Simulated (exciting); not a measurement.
# TmTl (Pm-3m) in exciting: reference runs

Reference runs on TmTl: the cell as given.

Program: exciting sodium. These are calculated values, not measurements. Logs are shortened: lines on timing, memory, paths and dates and some standing lists are left out, and cuts for length are marked.

## (1) The crystal as given

Symmetry: Pm-3m, No. 221, cubic system. The conventional cell has a = 3.711 Å, b = 3.711 Å, c = 3.711 Å, α = 90.00°, β = 90.00°, γ = 90.00°. Tl (site symmetry m-3m) is surrounded by 8 Tm at 3.21 Å. Tm (site symmetry m-3m) has 8 Tl at 3.21 Å as nearest neighbours.

## (2) Single point, PBEsol, collinear spin, ferromagnetic start

input.xml

```xml
<input>
  <title>TmTl</title>
  <structure speciespath="./" tshift="false">
    <crystal scale="1">
      <basevect>7.012773648486 0.000000000000 0.000000000000</basevect>
      <basevect>0.000000000000 7.012773648486 0.000000000000</basevect>
      <basevect>0.000000000000 0.000000000000 7.012773648486</basevect>
    </crystal>
    <species speciesfile="Tl.xml" rmt="2.3">
      <atom coord="0.000000000000 0.000000000000 0.000000000000" bfcmt="0 0 0"/>
    </species>
    <species speciesfile="Tm.xml" rmt="2.3">
      <atom coord="0.500000000000 0.500000000000 0.500000000000" bfcmt="0 0 -8"/>
    </species>
  </structure>
  <groundstate do="fromscratch" ngridk="7 7 7" rgkmax="9.5" gmaxvr="14" lmaxapw="10" lmaxmat="10" lmaxvr="8" xctype="GGA_PBE_SOL" stype="Fermi Dirac" swidth="0.00183747" nempty="26" ValenceRelativity="iora*" epsengy="1e-05" epspot="1e-05" maxscl="90" tforce="true" outputlevel="normal">
    <spin reducebf="0.5"/>
  </groundstate>
</input>
```

Potentials or basis: all-electron LAPW+lo, shipped species files, valence relativity iora*.

Command:

```
OMP_NUM_THREADS=1 exciting_smp
```

INFO.OUT:

```text
================================================================================
EXCITING SODIUM started
[... 10 lines left out ...]

 Lattice vectors (cartesian) :
      7.0127736485      0.0000000000      0.0000000000
      0.0000000000      7.0127736485      0.0000000000
      0.0000000000      0.0000000000      7.0127736485

 Reciprocal lattice vectors (cartesian) :
      0.8959629416      0.0000000000      0.0000000000
      0.0000000000      0.8959629416      0.0000000000
      0.0000000000      0.0000000000      0.8959629416

 Unit cell volume                           :     344.8811548997
 Brillouin zone volume                      :       0.7192338866

 Species :    1 (Tl)
     parameters loaded from                 :    Tl.xml
     name                                   :    thallium
     nuclear charge                         :     -81.00000000
     electronic charge                      :      81.00000000
     atomic mass                            :  372567.96410000
     muffin-tin radius                      :       2.30000000
     # of radial points in muffin-tin       :     450

     atomic positions (lattice) :
       1 :   0.00000000  0.00000000  0.00000000

     magnetic fields (cartesian) :
       1 :   0.00000000  0.00000000  0.00000000

 Species :    2 (Tm)
     parameters loaded from                 :    Tm.xml
     name                                   :    thulium
     nuclear charge                         :     -69.00000000
     electronic charge                      :      69.00000000
     atomic mass                            :  307948.22610000
     muffin-tin radius                      :       2.30000000
     # of radial points in muffin-tin       :     450

     atomic positions (lattice) :
       1 :   0.50000000  0.50000000  0.50000000

     magnetic fields (cartesian) :
       1 :   0.00000000  0.00000000 -8.00000000

 Total number of atoms per unit cell        :       2

 Spin treatment                             :    spin-polarised
 Global magnetic field (cartesian) :        0.00000000   0.00000000   0.00000000
 collinear magnetisation in z-direction

 Number of Bravais lattice symmetries       :      48
 Number of crystal symmetries               :      48

 k-point grid                               :       7    7    7
 Total number of k-points                   :      20
 k-point set is reduced with crystal symmetries

 R^MT_min * |G+k|_max (rgkmax)              :       9.50000000
 Species with R^MT_min                      :       1 (Tl)
 Maximum |G+k| for APW functions            :       4.13043478
 Maximum |G| for potential and density      :      14.00000000

 G-vector grid sizes                        :      32    32    32
 Total number of G-vectors                  :   15967

 Maximum angular momentum used for
     APW functions                          :      10
     computing H and O matrix elements      :      10
     potential and density                  :       8
     inner part of muffin-tin               :       2

 Total nuclear charge                       :    -150.00000000
 Total electronic charge                    :     150.00000000
 Total core charge                          :     108.00000000
 Total valence charge                       :      42.00000000

 Number of empty states                     :      26
 Total number of valence states             :      96

 Maximum Hamiltonian size                   :     474
 Maximum number of plane-waves              :     437
 Total number of local-orbitals             :      37

 Exchange-correlation type                  :      22
     PBEsol, Phys. Rev. Lett. 100, 136406 (2008)
     Generalised gradient approximation (GGA)

[... 20 lines left out ...]
+ SCF iteration number :    1                                                  +
++++++++++++++++++++++++++++++++++++++++++++++++++++++++++++++++++++++++++++++++
 Total energy                               :    -33613.49093159
 _______________________________________________________________
 Fermi energy                               :         0.42184162
 Kinetic energy                             :     38679.80613506
 Coulomb energy                             :    -71640.82109637
 Exchange energy                            :      -642.40233928
 Correlation energy                         :       -10.07363099
 No external B-field energy in total energy

 DOS at Fermi energy (states/Ha/cell)       :       403.70848453

 Electron charges :
     core                                   :       108.00000000
     core leakage                           :         0.00081071
     valence                                :        42.00000000
     interstitial                           :         7.80180005
     charge in muffin-tin spheres :
                  atom     1    Tl          :        78.81178740
                  atom     2    Tm          :        63.38641255
     total charge in muffin-tins            :       142.19819995
     total charge                           :       150.00000000

 Moments :
     interstitial                           :         0.16218865
     moment in muffin-tin spheres :
                  atom     1    Tl          :        -0.01035177
                  atom     2    Tm          :         5.09239266
     total moment in muffin-tins            :         5.08204090
     total moment                           :         5.24422955
[... 319 lines left out ...]
 Electron charges :
     core                                   :       108.00000000
     core leakage                           :         0.00077287
     valence                                :        42.00000000
     interstitial                           :         5.14022700
     charge in muffin-tin spheres :
                  atom     1    Tl          :        78.43291004
                  atom     2    Tm          :        66.42686297
     total charge in muffin-tins            :       144.85977300
     total charge                           :       150.00000000

 Moments :
     interstitial                           :        -0.00781803
     moment in muffin-tin spheres :
                  atom     1    Tl          :        -0.00535892
                  atom     2    Tm          :         1.18843905
     total moment in muffin-tins            :         1.18308013
     total moment                           :         1.17526210

 RMS change in effective potential (target) :  0.575772E-03  ( 0.100000E-04)
 Absolute change in total energy   (target) :   4.62380      ( 0.100000E-04)
 Charge distance                   (target) :  0.848812E-03  ( 0.100000E-04)
 Abs. change in max-nonIBS-force   (target) :   0.00000      ( 0.500000E-04)

++++++++++++++++++++++++++++++++++++++++++++++++++++++++++++++++++++++++++++++++
[... 32 further cycles ...]
+ SCF iteration number :   43                                                  +
++++++++++++++++++++++++++++++++++++++++++++++++++++++++++++++++++++++++++++++++
 Total energy                               :    -33860.99574619
 _______________________________________________________________
 Fermi energy                               :         0.33207807
 Kinetic energy                             :     38540.38316448
 Coulomb energy                             :    -71742.25906460
 Exchange energy                            :      -648.95041812
 Correlation energy                         :       -10.16942795
 No external B-field energy in total energy

 DOS at Fermi energy (states/Ha/cell)       :       330.41030350

 Electron charges :
     core                                   :       108.00000000
     core leakage                           :         0.00077218
     valence                                :        42.00000000
     interstitial                           :         5.13914532
     charge in muffin-tin spheres :
                  atom     1    Tl          :        78.43439956
                  atom     2    Tm          :        66.42645512
     total charge in muffin-tins            :       144.86085468
     total charge                           :       150.00000000

 Moments :
     interstitial                           :        -0.00646215
     moment in muffin-tin spheres :
                  atom     1    Tl          :        -0.00499099
                  atom     2    Tm          :         1.18890254
     total moment in muffin-tins            :         1.18391155
     total moment                           :         1.17744940
[... 324 lines left out ...]
 Electron charges :
     core                                   :       108.00000000
     core leakage                           :         0.00077218
     valence                                :        42.00000000
     interstitial                           :         5.13914464
     charge in muffin-tin spheres :
                  atom     1    Tl          :        78.43439941
                  atom     2    Tm          :        66.42645595
     total charge in muffin-tins            :       144.86085536
     total charge                           :       150.00000000

 Moments :
     interstitial                           :        -0.00646216
     moment in muffin-tin spheres :
                  atom     1    Tl          :        -0.00499099
                  atom     2    Tm          :         1.18890158
     total moment in muffin-tins            :         1.18391059
     total moment                           :         1.17744842

 RMS change in effective potential (target) :  0.179402E-07  ( 0.100000E-04)
 Absolute change in total energy   (target) :  0.513546E-05  ( 0.100000E-04)
 Charge distance                   (target) :  0.110196E-08  ( 0.100000E-04)
 Abs. change in max-nonIBS-force   (target) :   0.00000      ( 0.500000E-04)

++++++++++++++++++++++++++++++++++++++++++++++++++++++++++++++++++++++++++++++++
| Convergency criteria checked for the last 2 iterations                       +
| Convergence targets achieved. Performing final SCF iteration                 +
++++++++++++++++++++++++++++++++++++++++++++++++++++++++++++++++++++++++++++++++
 Total energy                               :    -33860.99580322
 _______________________________________________________________
 Fermi energy                               :         0.33207807
 Kinetic energy                             :     38540.38313149
 Coulomb energy                             :    -71742.25908700
 Exchange energy                            :      -648.95041974
 Correlation energy                         :       -10.16942797
 No external B-field energy in total energy

 DOS at Fermi energy (states/Ha/cell)       :       330.41019428

 Electron charges :
     core                                   :       108.00000000
     core leakage                           :         0.00077218
     valence                                :        42.00000000
     interstitial                           :         5.13914464
     charge in muffin-tin spheres :
                  atom     1    Tl          :        78.43439941
                  atom     2    Tm          :        66.42645595
     total charge in muffin-tins            :       144.86085536
     total charge                           :       150.00000000

 Moments :
     interstitial                           :        -0.00646216
     moment in muffin-tin spheres :
                  atom     1    Tl          :        -0.00499099
                  atom     2    Tm          :         1.18890158
     total moment in muffin-tins            :         1.18391058
     total moment                           :         1.17744842

++++++++++++++++++++++++++++++++++++++++++++++++++++++++++++++++++++++++++++++++
+ Self-consistent loop stopped                                                 +
++++++++++++++++++++++++++++++++++++++++++++++++++++++++++++++++++++++++++++++++
 STATE.OUT is written

--------------------------------------------------------------------------------
- Writing atomic positions and forces                                          -
--------------------------------------------------------------------------------

 Atomic positions (lattice) :
 atom     1  Tl  :     0.00000000    0.00000000    0.00000000
 atom     2  Tm  :     0.50000000    0.50000000    0.50000000

 Total atomic forces including IBS (cartesian) :
 atom     1  Tl  :     0.00000000    0.00000000   -0.00000000
 atom     2  Tm  :    -0.00000000    0.00000000    0.00000000

 Atomic force components including IBS (cartesian) :
 atom     1  Tl  :     0.00000000    0.00000000    0.00000000   HF force
                 :    -0.00000000   -0.00000000    0.00000000   core correction
                 :    -0.00000000   -0.00000000    0.00000000   IBS correction
 atom     2  Tm  :    -0.00000000   -0.00000000   -0.00000000   HF force
                 :     0.00000000    0.00000000   -0.00000000   core correction
                 :     0.00000000    0.00000000   -0.00000000   IBS correction

********************************************************************************
[... 7 lines left out ...]
| EXCITING SODIUM stopped                                                      =
================================================================================
```

Run time: 12 min. Hardware: 1 thread of Arm Neoverse N1, shared host; peak memory 0.19 GiB.

Results:

- Free energy: -921404.7267 eV
- Band gap on the k mesh: none (metal or under the smearing width)
- Net moment: 1.18 μB per cell
- Site moments: Tl -0.00; Tm +1.19 μB
- All electrons inside the program's atomic spheres: Tl 78.43; Tm 66.43 (radii Tl 2.3, Tm 2.3 bohr)

Levels at points of the mesh, in eV from the Fermi level:
Spin up:
| k point | band 17 | band 18 | band 19 | band 20 | band 21 | band 22 | band 23 | band 24 | band 25 | band 26 |
| --- | --- | --- | --- | --- | --- | --- | --- | --- | --- | --- |
| (0.00, 0.00, 0.00) | -1.00 | -0.99 | -0.99 | -0.99 | 0.68 | 0.68 | 3.44 | 3.44 | 3.44 | 5.14 |
Spin down:
| k point | band 17 | band 18 | band 19 | band 20 | band 21 | band 22 | band 23 | band 24 | band 25 | band 26 |
| --- | --- | --- | --- | --- | --- | --- | --- | --- | --- | --- |
| (0.00, 0.00, 0.00) | -0.35 | -0.09 | -0.09 | -0.09 | 0.73 | 0.73 | 3.49 | 3.49 | 3.49 | 5.29 |

Caveat: the magnetic or orbital state may not be the lowest; the log's total energy holds no entropy term; the free energy is that total less TS from the occupations; without U or exact exchange the f levels are misplaced, which can shift volumes. The run has no spin-orbit coupling, so splittings on Tl, Tm are missing.
